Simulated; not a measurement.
# TaCl+ (sextet): one geometry, many settings

What do other methods and options give for TaCl+ (sextet) at this geometry, and how long do they take?

Computed with an electronic-structure code, Gaussian basis. Level: the settings change from run to run.

21 further runs of the same task are left out: 8 for a known fault of the program, 9 that didn't finish, 4 set aside as unsound or not needed.

### 1 The system

The geometry is a PBE0/def2-TZVP stationary point (not a proven minimum) of the parent state, kept for this charge and spin. No spin-orbit coupling is included. Elements past krypton take def2 core potentials.

2 atoms, charge 1, spin multiplicity 6.

Atoms are counted from 1 here; the program's logs count them from 0.

Bond lengths: Ta1–Cl2 2.875 Å.

Coordinates:

```xyz
2
ClTa
Ta    0.00000    0.00000    0.00000
Cl    0.00000    0.00000    2.87520
```

### 2 NEVPT2(5,6)/def2-SVP

Contents of in.yaml:

```yaml
crystal:
  periodic: [false, false, false]
  atoms:
    - {symbol: Ta, position_ang: [0.000000, 0.000000, 0.000000]}
    - {symbol: Cl, position_ang: [0.000000, 0.000000, 2.875200]}
basis:
  gaussian: {orbitals: def2-SVP}
total_charge: 1
magnetization: {spin_polarized: false, initial_magnetization: 5}
correlation: {method: sc_nevpt2, electrons: outside_noble_gas, active_space: {window: {electrons: 5, orbitals: 6}, states: [{multiplicity: 6, weights: [1, 1, 1]}], root: 1}}
accuracy: high
output: {forces: true}
```

The run is started by

```bash
$ dft run in.yaml --threads 1 --pin off --events-out ev --progress --plain --max-ram 2393MiB
```

Output, shortened:

```text
Functional definition: HF
  name "HF"
  cite "Fock, Z. Phys. 61, 126 (1930) doi:10.1007/BF01340294"
  parent pbe
[...]
911 factors; integrals over basis functions are off by at most 3.8e-9 eV
[...]
mean field -14024.66732457 eV, -515.3970179168 hartree, gradient 2.5e-8 eV, S^2 8.750000; 18 other end points of the search recorded, 0 dependent functions left out
reference -14024.66732457 eV, -515.3970179168 hartree; 17, 12 occupied and 33, 38 virtual orbitals, 911 factors
state -14024.64615307 eV, -515.3962398787 hartree
state -14024.56554452 eV, -515.3932775692 hartree
state -14024.27226570 eV, -515.3824997713 hartree
state -14024.64615307 eV, -515.3962398787 hartree; corrected -14028.35761376 eV, -515.5326335435 hartree
state -14024.56554452 eV, -515.3932775692 hartree; corrected -14028.28950882 eV, -515.5301307331 hartree
state -14024.27226570 eV, -515.3824997713 hartree; corrected -14028.02576574 eV, -515.5204383534 hartree
[...]
Total energy: -14028.28950882 eV, -515.5301307331 hartree
Atom 0 at     0.000000     0.000000     0.000000 Å, force     0.000000     0.000000     0.192966 eV/Å
Atom 1 at     0.000000     0.000000     2.875200 Å, force    -0.000000    -0.000000    -0.192966 eV/Å
Dipole moment:     0.000000     0.000000    -0.041178 e Å
```

Wall time 14 s (1 thread of Arm Neoverse V2, shared host).

From the report: 3 determinants; active occupations (of the averaged states) 1.00, 1.00, 1.00, 0.67, 0.67, 0.67.

### 3 HF/def2-SVP

Contents of in.yaml:

```yaml
crystal:
  periodic: [false, false, false]
  atoms:
    - {symbol: Ta, position_ang: [0.000000, 0.000000, 0.000000]}
    - {symbol: Cl, position_ang: [0.000000, 0.000000, 2.875200]}
basis:
  gaussian: {orbitals: def2-SVP}
total_charge: 1
magnetization: {spin_polarized: false, initial_magnetization: 5}
hamiltonian: {xc: hf}
accuracy: high
output: {orbitals: {seedname: orbitals}}
```

The command is unchanged.

Output, shortened:

```text
Functional definition: HF
  name "HF"
  cite "Fock, Z. Phys. 61, 126 (1930) doi:10.1007/BF01340294"
  parent pbe
[...]
911 factors; integrals over basis functions are off by at most 3.8e-9 eV
[...]
mean field -14024.66732457 eV, -515.3970179168 hartree, gradient 2.5e-8 eV, S^2 8.750000; 15 other end points of the search recorded, 0 dependent functions left out
reference -14024.66732457 eV, -515.3970179168 hartree; 17, 12 occupied and 33, 38 virtual orbitals, 911 factors
Total energy: -14024.66732457 eV, -515.3970179168 hartree
```

It took 6 s on 1 thread of Arm Neoverse V2, shared host.

### 4 BCCD/def2-mTZVP

Contents of in.yaml:

```yaml
crystal:
  periodic: [false, false, false]
  atoms:
    - {symbol: Ta, position_ang: [0.000000, 0.000000, 0.000000]}
    - {symbol: Cl, position_ang: [0.000000, 0.000000, 2.875200]}
basis:
  gaussian: {orbitals: def2-mTZVP, fitting: {mean_field: def2-universal-jkfit}}
total_charge: 1
magnetization: {spin_polarized: true, initial_magnetization: 5}
hamiltonian: {xc: {name: r2SCAN}}
correlation: {method: bccd, electrons: outside_noble_gas}
```

The command is unchanged.

Output, shortened:

```text
Functional definition: r2SCAN
  name "r2SCAN"
  cite "Furness, Kaplan, Ning, Perdew & Sun, J. Phys. Chem. Lett. 11, 8208 (2020) doi:10.1021/acs.jpclett.0c02405"
  cite "Furness, Kaplan, Ning, Perdew & Sun, J. Phys. Chem. Lett. 11, 9248 (2020) doi:10.1021/acs.jpclett.0c03077"
  parent r2scan
[...]
355 factors; integrals over basis functions are off by at most 1.2e-1 eV
[...]
mean field -14060.99600857 eV, -516.7320724295 hartree, gradient 9.3e-10 eV, S^2 8.756074; 18 other end points of the search recorded, 0 dependent functions left out
9 core orbitals not correlated: weight in the atoms' cores, before any rotation towards them, 1.000 or more for the frozen orbitals, at most 0.000 for the correlated occupied ones
reference -14028.39378740 eV, -515.5339629000 hartree; 8, 3 occupied and 41, 46 virtual orbitals, 355 factors
second order -3.53253115 eV of doubles, -0.13503923 eV of singles
cycle   1  -4.04937895 eV  change   -3.8e-1 eV  update   4.3e-2
[...]
cycle  14  -4.16154812 eV  change    3.7e-6 eV  update   1.4e-5
Total energy: -14032.55533552 eV, -515.6868969727 hartree
```

Wall time 2.2 min (1 thread of Arm Neoverse V2, shared host).

From the report: ⟨S²⟩ of the determinant 8.756 (pure sextet: 8.75); correlation -4.1615 eV; largest double amplitude 0.04.

### 5 All runs side by side

```tsv
level	correlated	functions	energy (eV)	time
NEVPT2(5,6)/def2-SVP (excited root 1 of an average)	outside noble gas	50	-14028.2895	14 s
HF/def2-SVP		50	-14024.6673	6 s
BCCD/def2-mTZVP (on r2SCAN orbitals)	outside noble gas	58	-14032.5553	2.2 min
```

### 6 What came out

| quantity | value |
| --- | --- |
| runs | 3 |
| quickest | HF/def2-SVP, 6 s |
| slowest | BCCD/def2-mTZVP (on r2SCAN orbitals), 2.2 min |

In words: Total energies in different bases, with other cores or another treatment of relativity can't be set against each other. BCCD/def2-mTZVP (on r2SCAN orbitals) took 22 times as long as HF/def2-SVP; the jobs differ in more than the method.
